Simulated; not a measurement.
**AlNi3: a line through an energy map**

How does the energy of AlNi3 (Fm-3m, No. 225; 4 atoms in the cell) vary with volume per atom, at length along [111] over the lengths across it = 1.000?

Computed with an electronic-structure code (DFT PBEsol, scalar-relativistic, plane waves, PAW, unless a step's input says otherwise).

74 further runs of the same task are left out: 1 for a known fault of the program, 73 set aside as unsound or not needed.

### Step 1. The starting structure

Symmetry: Fm-3m, No. 225, cubic system. Conventional cell: a = 5.597 Å, b = 5.597 Å, c = 5.597 Å, α = 90.00°, β = 90.00°, γ = 90.00°. Al (site symmetry m-3m) is surrounded by 8 Ni at 2.42 Å. Ni (site symmetry -43m) is surrounded by 4 Al at 2.42 Å and 4 Ni at 2.42 Å. Around Ni (site symmetry m-3m) lie 8 Ni at 2.42 Å.

Structure file:

```xyz
4
Lattice="0.0000 2.7983 2.7983 2.7983 0.0000 2.7983 2.7983 2.7983 0.0000" Properties=species:S:1:pos:R:3 pbc="T T T"
Al    2.7983    2.7983    2.7983
Ni    1.3992    1.3992    1.3992
Ni    0.0000    0.0000    0.0000
Ni    4.1975    4.1975    4.1975
```

It goes back to an entry of the Materials Project, which need not be the stable form.

It is the result of an earlier relaxation at this level (volume 10.96 Å³/atom; gap on the mesh: none (metal)).

### Step 2. Plan of the line

The energy is mapped over volume and the cell's shape.

- volume per atom: 11 values from 10.080 to 11.833 Å³
- length along [111] over the lengths across it, relative to the cubic cell: 11 values from 0.834 to 1.200

Nothing else is relaxed (fractional coordinates fixed). Energies count from the relaxed crystal. Points are written as (first, second).

### Step 3. Grid point (10.080 Å³, 1.000)

The input, input.yaml:

```yaml
crystal:
  lattice:
    - [0.0, 2.7216368464, 2.7216368464]
    - [2.7216368464, 0.0, 2.7216368464]
    - [2.7216368464, 2.7216368464, 0.0]
  atoms:
    - { symbol: Al, position: [0.5, 0.5, 0.5] }
    - { symbol: Ni, position: [0.25, 0.25, 0.25] }
    - { symbol: Ni, position: [0.0, 0.0, 0.0] }
    - { symbol: Ni, position: [0.75, 0.75, 0.75] }
basis:
  ecutwfc: 520.0
kpoints:
  mp_grid: { grid: [14, 14, 14] }
hamiltonian:
  xc: pbesol
  pseudopotentials: { kind: paw, paw: { folder: soft_1 } }
scf:
  occupations: { method: gaussian, width: 0.15 }
output:
  forces: true
  stress: true
  eigenvalues: true
```

On the command line:

```
dft run input.yaml --threads 4 --pin off --max-ram 8192MiB --backend cpu --events-out ev --progress --plain --runs-dir out
```

Standard output, shortened:

```text
Warning: <dir> the record states the generating functional pbe (its physics header spells it `PBE`), which answers neither for hamiltonian.xc's functional nor for the pbesol family's — results may be inconsistent (PPs are generated against a specific XC)
[...]
Warning: RAYON_NUM_THREADS=4 ignored (pool sized by the plan → 4); use --threads N
[...]
Pseudopotentials: kind: paw
Pseudopotential: Al, paw, valence charge 3, recommended cutoff 420 eV (normal), <dir>
Pseudopotential: Ni, paw, valence charge 18, recommended cutoff 420 eV (normal), <dir>
Functional definition: PBEsol
[...]
Crystal: 4 atoms, lattice volume = 40.320 Å³
Basis set: ecut = 520 eV, 1067 PW (Γ), exchange–correlation on 60×60×60 points (8 copies of the dense FFT grid, shifted against one another)
Bands: 35, of which v1, the nominal top of the filled ones, is band 29 counted from 1 (28 counted from 0)
Symmetry: 48 space group operations
Space group: Fm-3m (ITA 225), of the structure as read, at distance tolerance 3.4e-5 Å
k-points: 104 of 2744
[...]
SCF iter   1: F=—  HF=-17941.205571 eV  |F-HF|=—  |Δ(HF+E_count)|=         —  Δρ=3.76e-2  dr2=7.27e-1  ethr=3.10e-3  ⟨swp⟩=5.1  Hψ=14436  notcnv=0
[...]
SCF iter   9: F=-17940.840573 eV  HF=-17940.840573 eV  |F-HF|=5.42e-9  |Δ(HF+E_count)|=   4.05e-8  Δρ=4.17e-6  dr2=5.36e-9  ethr=1.75e-10  ⟨swp⟩=8.6  Hψ=16288  notcnv=0
[...]
SCF converged after 9 iterations
Free energy (F): -17940.840573 eV
[...]
E sigma→0 (E₀):  -17940.826627 eV
Entropy (-TS):   -0.027892 eV (-6.973 meV/atom)
Fermi energy:    17.962421 eV
[...]
--- Forces (eV/Å), atoms counted from 1 ---
  atom   1  Al    -0.00000000     0.00000000     0.00000000
  atom   2  Ni     0.00000000     0.00000000     0.00000000
  atom   3  Ni    -0.00000000     0.00000000     0.00000000
  atom   4  Ni    -0.00000000    -0.00000000     0.00000000
[...]
--- Stress (GPa, compression-positive) ---
       20.274364       0.000000      -0.000000
        0.000000      20.274364      -0.000000
        0.000000       0.000000      20.274364
  P = ⅓ Tr σ = 20.2744 GPa (202.744 kbar)
--- Band table (eV; the first three rows and the last of 104) ---
[...]
```

It took 2.9 s on 4 threads of AMD EPYC 7R43 (Zen 3), shared host; peak memory 0.51 GiB.

On the map this point reads 51 meV/atom.

### Step 4. Grid point (10.255 Å³, 1.000)

Changes to input.yaml since step 3:

```diff
@@ -2,5 +2,5 @@
   lattice:
-    - [0.0, 2.7216368464, 2.7216368464]
-    - [2.7216368464, 0.0, 2.7216368464]
-    - [2.7216368464, 2.7216368464, 0.0]
+    - [0.0, 2.7372967816, 2.7372967816]
+    - [2.7372967816, 0.0, 2.7372967816]
+    - [2.7372967816, 2.7372967816, 0.0]
   atoms:
```

On the command line:

```
dft run input.yaml --threads 4 --pin off --max-ram 8192MiB --backend cpu --events-out ev --progress --plain --runs-dir out
```

Standard output, shortened:

```text
[...]
SCF converged after 9 iterations
Free energy (F): -17940.918534 eV
[...]
E sigma→0 (E₀):  -17940.904194 eV
Entropy (-TS):   -0.028679 eV (-7.170 meV/atom)
Fermi energy:    17.586291 eV
[...]
--- Forces (eV/Å), atoms counted from 1 ---
  atom   1  Al    -0.00000000     0.00000000    -0.00000000
  atom   2  Ni     0.00000000    -0.00000000     0.00000000
  atom   3  Ni    -0.00000000     0.00000000    -0.00000000
  atom   4  Ni     0.00000000     0.00000000    -0.00000000
[...]
--- Stress (GPa, compression-positive) ---
       15.485202       0.000000       0.000000
        0.000000      15.485202       0.000000
        0.000000       0.000000      15.485202
  P = ⅓ Tr σ = 15.4852 GPa (154.852 kbar)
--- Band table (eV; the first three rows and the last of 104) ---
[...]
```

Run time: 3.2 s. Hardware: 4 threads of AMD EPYC 7R43 (Zen 3), shared host; peak memory 0.51 GiB.

That is 32 meV/atom from the zero.

### Step 5. Grid point (10.430 Å³, 1.000)

Changes to input.yaml since step 4:

```diff
@@ -2,5 +2,5 @@
   lattice:
-    - [0.0, 2.7372967816, 2.7372967816]
-    - [2.7372967816, 0.0, 2.7372967816]
-    - [2.7372967816, 2.7372967816, 0.0]
+    - [0.0, 2.7527795588, 2.7527795588]
+    - [2.7527795588, 0.0, 2.7527795588]
+    - [2.7527795588, 2.7527795588, 0.0]
   atoms:
```

On the command line:

```
dft run input.yaml --threads 4 --pin off --max-ram 8192MiB --backend cpu --events-out ev --progress --plain --runs-dir out
```

Standard output, shortened:

```text
[...]
SCF converged after 9 iterations
Free energy (F): -17940.976484 eV
[...]
E sigma→0 (E₀):  -17940.961755 eV
Entropy (-TS):   -0.029457 eV (-7.364 meV/atom)
Fermi energy:    17.222659 eV
[...]
--- Forces (eV/Å), atoms counted from 1 ---
  atom   1  Al    -0.00000000     0.00000000    -0.00000000
  atom   2  Ni    -0.00000000     0.00000000    -0.00000000
  atom   3  Ni    -0.00000000     0.00000000    -0.00000000
  atom   4  Ni    -0.00000000     0.00000000     0.00000000
[...]
--- Stress (GPa, compression-positive) ---
       11.105053       0.000000       0.000000
        0.000000      11.105053      -0.000000
        0.000000      -0.000000      11.105053
  P = ⅓ Tr σ = 11.1051 GPa (111.051 kbar)
--- Band table (eV; the first three rows and the last of 104) ---
[...]
```

It took 2.2 s on 4 threads of AMD EPYC 7R43 (Zen 3), shared host; peak memory 0.51 GiB.

On the map this point reads 18 meV/atom.

### Step 6. Point (10.606 Å³, 1.000)

Changes to input.yaml since step 5:

```diff
@@ -2,5 +2,5 @@
   lattice:
-    - [0.0, 2.7527795588, 2.7527795588]
-    - [2.7527795588, 0.0, 2.7527795588]
-    - [2.7527795588, 2.7527795588, 0.0]
+    - [0.0, 2.7681771078, 2.7681771078]
+    - [2.7681771078, 0.0, 2.7681771078]
+    - [2.7681771078, 2.7681771078, 0.0]
   atoms:
```

On the command line:

```
dft run input.yaml --threads 4 --pin off --max-ram 8192MiB --backend cpu --events-out ev --progress --plain --runs-dir out
```

Standard output, shortened:

```text
Warning: <dir> the record states the generating functional pbe (its physics header spells it `PBE`), which answers neither for hamiltonian.xc's functional nor for the pbesol family's — results may be inconsistent (PPs are generated against a specific XC)
[...]
Warning: RAYON_NUM_THREADS=4 ignored (pool sized by the plan → 4); use --threads N
[...]
[... 4 set-up lines as earlier in the session ...]
[...]
Crystal: 4 atoms, lattice volume = 42.424 Å³
Basis set: ecut = 520 eV, 1139 PW (Γ), exchange–correlation on 60×60×60 points (8 copies of the dense FFT grid, shifted against one another)
Bands: 35, of which v1, the nominal top of the filled ones, is band 29 counted from 1 (28 counted from 0)
[... 1 set-up line as earlier in the session ...]
Space group: Fm-3m (ITA 225), of the structure as read, at distance tolerance 3.5e-5 Å
k-points: 104 of 2744
[...]
SCF iter   1: F=—  HF=-17941.418803 eV  |F-HF|=—  |Δ(HF+E_count)|=         —  Δρ=4.59e-2  dr2=1.03e0  ethr=3.10e-3  ⟨swp⟩=5.2  Hψ=14662  notcnv=0
[...]
SCF iter   9: F=-17941.016285 eV  HF=-17941.016285 eV  |F-HF|=6.81e-9  |Δ(HF+E_count)|=   4.23e-8  Δρ=4.54e-6  dr2=5.77e-9  ethr=1.75e-10  ⟨swp⟩=8.7  Hψ=16384  notcnv=0
[...]
SCF converged after 9 iterations
Free energy (F): -17941.016285 eV
[...]
E sigma→0 (E₀):  -17941.001168 eV
Entropy (-TS):   -0.030233 eV (-7.558 meV/atom)
Fermi energy:    16.868997 eV
[...]
--- Forces (eV/Å), atoms counted from 1 ---
  atom   1  Al    -0.00000000     0.00000000    -0.00000000
  atom   2  Ni     0.00000000     0.00000000     0.00000000
  atom   3  Ni    -0.00000000     0.00000000     0.00000000
  atom   4  Ni    -0.00000000    -0.00000000    -0.00000000
[...]
--- Stress (GPa, compression-positive) ---
        7.075909       0.000000       0.000000
        0.000000       7.075909       0.000000
        0.000000       0.000000       7.075909
  P = ⅓ Tr σ = 7.0759 GPa (70.759 kbar)
--- Band table (eV; the first three rows and the last of 104) ---
[...]
```

Run time: 3 s. Hardware: 4 threads of AMD EPYC 7R43 (Zen 3), shared host; peak memory 0.51 GiB.

Energy on the map's scale: 8 meV/atom.

### Step 7. The run at (10.781 Å³, 1.000)

Changes to input.yaml since step 6:

```diff
@@ -2,5 +2,5 @@
   lattice:
-    - [0.0, 2.7681771078, 2.7681771078]
-    - [2.7681771078, 0.0, 2.7681771078]
-    - [2.7681771078, 2.7681771078, 0.0]
+    - [0.0, 2.7833191899, 2.7833191899]
+    - [2.7833191899, 0.0, 2.7833191899]
+    - [2.7833191899, 2.7833191899, 0.0]
   atoms:
```

On the command line:

```
dft run input.yaml --threads 4 --pin off --max-ram 8192MiB --backend cpu --events-out ev --progress --plain --runs-dir out
```

Standard output, shortened:

```text
[...]
SCF converged after 9 iterations
Free energy (F): -17941.039086 eV
[...]
E sigma→0 (E₀):  -17941.023588 eV
Entropy (-TS):   -0.030996 eV (-7.749 meV/atom)
Fermi energy:    16.528670 eV
[...]
--- Forces (eV/Å), atoms counted from 1 ---
  atom   1  Al    -0.00000000     0.00000000     0.00000000
  atom   2  Ni     0.00000000    -0.00000000     0.00000000
  atom   3  Ni    -0.00000000     0.00000000    -0.00000000
  atom   4  Ni     0.00000000    -0.00000000     0.00000000
[...]
--- Stress (GPa, compression-positive) ---
        3.411327       0.000000       0.000000
        0.000000       3.411327      -0.000000
        0.000000       0.000000       3.411327
  P = ⅓ Tr σ = 3.4113 GPa (34.113 kbar)
--- Band table (eV; the first three rows and the last of 104) ---
[...]
```

It took 3.8 s on 4 threads of AMD EPYC 7R43 (Zen 3), shared host; peak memory 0.51 GiB.

Energy on the map's scale: 1.9 meV/atom.

### Step 8. The run at (11.132 Å³, 1.000)

Changes to input.yaml since step 7:

```diff
@@ -2,5 +2,5 @@
   lattice:
-    - [0.0, 2.7833191899, 2.7833191899]
-    - [2.7833191899, 0.0, 2.7833191899]
-    - [2.7833191899, 2.7833191899, 0.0]
+    - [0.0, 2.8132029519, 2.8132029519]
+    - [2.8132029519, 0.0, 2.8132029519]
+    - [2.8132029519, 2.8132029519, 0.0]
   atoms:
```

On the command line:

```
dft run input.yaml --threads 4 --pin off --max-ram 8192MiB --backend cpu --events-out ev --progress --plain --runs-dir out
```

Standard output, shortened:

```text
Warning: <dir> the record states the generating functional pbe (its physics header spells it `PBE`), which answers neither for hamiltonian.xc's functional nor for the pbesol family's — results may be inconsistent (PPs are generated against a specific XC)
[...]
Warning: RAYON_NUM_THREADS=4 ignored (pool sized by the plan → 4); use --threads N
[...]
[... 4 set-up lines as earlier in the session ...]
[...]
Crystal: 4 atoms, lattice volume = 44.528 Å³
Basis set: ecut = 520 eV, 1243 PW (Γ), exchange–correlation on 60×60×60 points (8 copies of the dense FFT grid, shifted against one another)
Bands: 35, of which v1, the nominal top of the filled ones, is band 29 counted from 1 (28 counted from 0)
[... 2 set-up lines as earlier in the session ...]
k-points: 104 of 2744
[...]
SCF iter   1: F=—  HF=-17941.494213 eV  |F-HF|=—  |Δ(HF+E_count)|=         —  Δρ=5.55e-2  dr2=1.44e0  ethr=3.10e-3  ⟨swp⟩=5.1  Hψ=14444  notcnv=0
[...]
SCF iter   9: F=-17941.039928 eV  HF=-17941.039928 eV  |F-HF|=1.51e-8  |Δ(HF+E_count)|=   1.10e-7  Δρ=6.24e-6  dr2=1.32e-8  ethr=1.75e-10  ⟨swp⟩=8.2  Hψ=17625  notcnv=0
[...]
SCF converged after 9 iterations
Free energy (F): -17941.039928 eV
[...]
E sigma→0 (E₀):  -17941.023674 eV
Entropy (-TS):   -0.032508 eV (-8.127 meV/atom)
Fermi energy:    15.878081 eV
[...]
--- Forces (eV/Å), atoms counted from 1 ---
  atom   1  Al    -0.00000000     0.00000000     0.00000000
  atom   2  Ni     0.00000000    -0.00000000     0.00000000
  atom   3  Ni    -0.00000000    -0.00000000     0.00000000
  atom   4  Ni    -0.00000000     0.00000000     0.00000000
[...]
--- Stress (GPa, compression-positive) ---
       -3.027033      -0.000000       0.000000
        0.000000      -3.027033       0.000000
        0.000000      -0.000000      -3.027033
  P = ⅓ Tr σ = -3.0270 GPa (-30.270 kbar)
--- Band table (eV; the first three rows and the last of 104) ---
[...]
```

Wall time 3.4 s (4 threads of AMD EPYC 7R43 (Zen 3), shared host); peak memory 0.52 GiB.

That is 1.7 meV/atom from the zero.

### Step 9. Changing settings: xc_grid 3

Changes to input.yaml since step 8:

```diff
@@ -12,2 +12,3 @@
   ecutwfc: 520.0
+  xc_grid: 3
 kpoints:
@@ -21,3 +22,3 @@
   forces: true
+  eigenvalues: true
   stress: true
-  eigenvalues: true
```

On the command line:

```
dft run input.yaml --threads 4 --pin off --max-ram 8192MiB --backend cpu --events-out ev --progress --plain --runs-dir out
```

Standard output, shortened:

```text
Warning: <dir> the record states the generating functional pbe (its physics header spells it `PBE`), which answers neither for hamiltonian.xc's functional nor for the pbesol family's — results may be inconsistent (PPs are generated against a specific XC)
[...]
Warning: RAYON_NUM_THREADS=4 ignored (pool sized by the plan → 4); use --threads N
[...]
[... 4 set-up lines as earlier in the session ...]
[...]
Crystal: 4 atoms, lattice volume = 44.528 Å³
Basis set: ecut = 520 eV, 1243 PW (Γ), exchange–correlation on 90×90×90 points (27 copies of the dense FFT grid, shifted against one another)
Bands: 35, of which v1, the nominal top of the filled ones, is band 29 counted from 1 (28 counted from 0)
[... 2 set-up lines as earlier in the session ...]
k-points: 104 of 2744
[...]
SCF iter   1: F=—  HF=-17941.494219 eV  |F-HF|=—  |Δ(HF+E_count)|=         —  Δρ=5.55e-2  dr2=1.44e0  ethr=3.10e-3  ⟨swp⟩=5.1  Hψ=14447  notcnv=0
[...]
SCF iter   9: F=-17941.039932 eV  HF=-17941.039932 eV  |F-HF|=1.51e-8  |Δ(HF+E_count)|=   1.10e-7  Δρ=6.23e-6  dr2=1.31e-8  ethr=1.75e-10  ⟨swp⟩=8.2  Hψ=17626  notcnv=0
[...]
SCF converged after 9 iterations
Free energy (F): -17941.039932 eV
[...]
E sigma→0 (E₀):  -17941.023678 eV
Entropy (-TS):   -0.032508 eV (-8.127 meV/atom)
Fermi energy:    15.878081 eV
[...]
--- Forces (eV/Å), atoms counted from 1 ---
  atom   1  Al    -0.00000000     0.00000000    -0.00000000
  atom   2  Ni     0.00000000     0.00000000     0.00000000
  atom   3  Ni    -0.00000000     0.00000000     0.00000000
  atom   4  Ni     0.00000000     0.00000000     0.00000000
[...]
--- Stress (GPa, compression-positive) ---
       -3.027035       0.000000      -0.000000
       -0.000000      -3.027035      -0.000000
       -0.000000      -0.000000      -3.027035
  P = ⅓ Tr σ = -3.0270 GPa (-30.270 kbar)
--- Band table (eV; the first three rows and the last of 104) ---
[...]
```

It took 4.9 s on 4 threads of AMD EPYC 7R43 (Zen 3), shared host; peak memory 0.54 GiB.

| run | ending | energy change | pressure (GPa) | gap (eV) | force (eV/Å) | cycles | time |
| --- | --- | --- | --- | --- | --- | --- | --- |
| step 8 | converged | 0 | -3.0 | 0.00 | 0.00 | 9 | 3.4 s |
| variant | converged | 0.0 meV/atom | -3.0 | 0.00 | 0.00 | 9 | 4.9 s |

Changing the numerical grids leaves the energy as it was (0.0 meV/atom). Cost: 4.9 s against 3.4 s.

### Step 10. The run at (11.307 Å³, 1.000)

Changes to input.yaml since step 8:

```diff
@@ -2,5 +2,5 @@
   lattice:
-    - [0.0, 2.8132029519, 2.8132029519]
-    - [2.8132029519, 0.0, 2.8132029519]
-    - [2.8132029519, 2.8132029519, 0.0]
+    - [0.0, 2.8278679726, 2.8278679726]
+    - [2.8278679726, 0.0, 2.8278679726]
+    - [2.8278679726, 2.8278679726, 0.0]
   atoms:
```

On the command line:

```
dft run input.yaml --threads 4 --pin off --max-ram 8192MiB --backend cpu --events-out ev --progress --plain --runs-dir out
```

Standard output, shortened:

```text
Warning: <dir> the record states the generating functional pbe (its physics header spells it `PBE`), which answers neither for hamiltonian.xc's functional nor for the pbesol family's — results may be inconsistent (PPs are generated against a specific XC)
[...]
Warning: RAYON_NUM_THREADS=4 ignored (pool sized by the plan → 4); use --threads N
[...]
[... 4 set-up lines as earlier in the session ...]
[...]
Crystal: 4 atoms, lattice volume = 45.228 Å³
Basis set: ecut = 520 eV, 1243 PW (Γ), exchange–correlation on 60×60×60 points (8 copies of the dense FFT grid, shifted against one another)
Bands: 35, of which v1, the nominal top of the filled ones, is band 29 counted from 1 (28 counted from 0)
[... 1 set-up line as earlier in the session ...]
Space group: Fm-3m (ITA 225), of the structure as read, at distance tolerance 3.6e-5 Å
k-points: 104 of 2744
[...]
SCF iter   1: F=—  HF=-17941.495130 eV  |F-HF|=—  |Δ(HF+E_count)|=         —  Δρ=5.90e-2  dr2=1.60e0  ethr=3.10e-3  ⟨swp⟩=5.1  Hψ=14166  notcnv=0
[...]
SCF iter   9: F=-17941.020482 eV  HF=-17941.020482 eV  |F-HF|=1.88e-8  |Δ(HF+E_count)|=   1.16e-7  Δρ=6.71e-6  dr2=1.56e-8  ethr=1.75e-10  ⟨swp⟩=8.1  Hψ=17178  notcnv=0
[...]
SCF converged after 9 iterations
Free energy (F): -17941.020482 eV
[...]
E sigma→0 (E₀):  -17941.003856 eV
Entropy (-TS):   -0.033253 eV (-8.313 meV/atom)
Fermi energy:    15.568706 eV
[...]
--- Forces (eV/Å), atoms counted from 1 ---
  atom   1  Al    -0.00000000     0.00000000     0.00000000
  atom   2  Ni     0.00000000     0.00000000     0.00000000
  atom   3  Ni    -0.00000000    -0.00000000    -0.00000000
  atom   4  Ni     0.00000000     0.00000000    -0.00000000
[...]
--- Stress (GPa, compression-positive) ---
       -5.833294      -0.000000       0.000000
        0.000000      -5.833294       0.000000
        0.000000      -0.000000      -5.833294
  P = ⅓ Tr σ = -5.8333 GPa (-58.333 kbar)
--- Band table (eV; the first three rows and the last of 104) ---
[...]
```

Wall time 4.5 s (4 threads of AMD EPYC 7R43 (Zen 3), shared host); peak memory 0.52 GiB.

On the map this point reads 7 meV/atom.

### Step 11. Point (11.482 Å³, 1.000)

Changes to input.yaml since step 10:

```diff
@@ -2,5 +2,5 @@
   lattice:
-    - [0.0, 2.8278679726, 2.8278679726]
-    - [2.8278679726, 0.0, 2.8278679726]
-    - [2.8278679726, 2.8278679726, 0.0]
+    - [0.0, 2.8423824484, 2.8423824484]
+    - [2.8423824484, 0.0, 2.8423824484]
+    - [2.8423824484, 2.8423824484, 0.0]
   atoms:
```

On the command line:

```
dft run input.yaml --threads 4 --pin off --max-ram 8192MiB --backend cpu --events-out ev --progress --plain --runs-dir out
```

Standard output, shortened:

```text
[...]
SCF converged after 9 iterations
Free energy (F): -17940.989305 eV
[...]
E sigma→0 (E₀):  -17940.972307 eV
Entropy (-TS):   -0.033995 eV (-8.499 meV/atom)
Fermi energy:    15.268715 eV
[...]
--- Forces (eV/Å), atoms counted from 1 ---
  atom   1  Al    -0.00000000     0.00000000    -0.00000000
  atom   2  Ni    -0.00000000    -0.00000000    -0.00000000
  atom   3  Ni    -0.00000000     0.00000000     0.00000000
  atom   4  Ni    -0.00000000    -0.00000000    -0.00000000
[...]
--- Stress (GPa, compression-positive) ---
       -8.400776       0.000000      -0.000000
        0.000000      -8.400776       0.000000
        0.000000      -0.000000      -8.400776
  P = ⅓ Tr σ = -8.4008 GPa (-84.008 kbar)
--- Band table (eV; the first three rows and the last of 104) ---
[...]
```

Run time: 2.5 s. Hardware: 4 threads of AMD EPYC 7R43 (Zen 3), shared host; peak memory 0.52 GiB.

On the map this point reads 14 meV/atom.

[end of part 1 of 2]
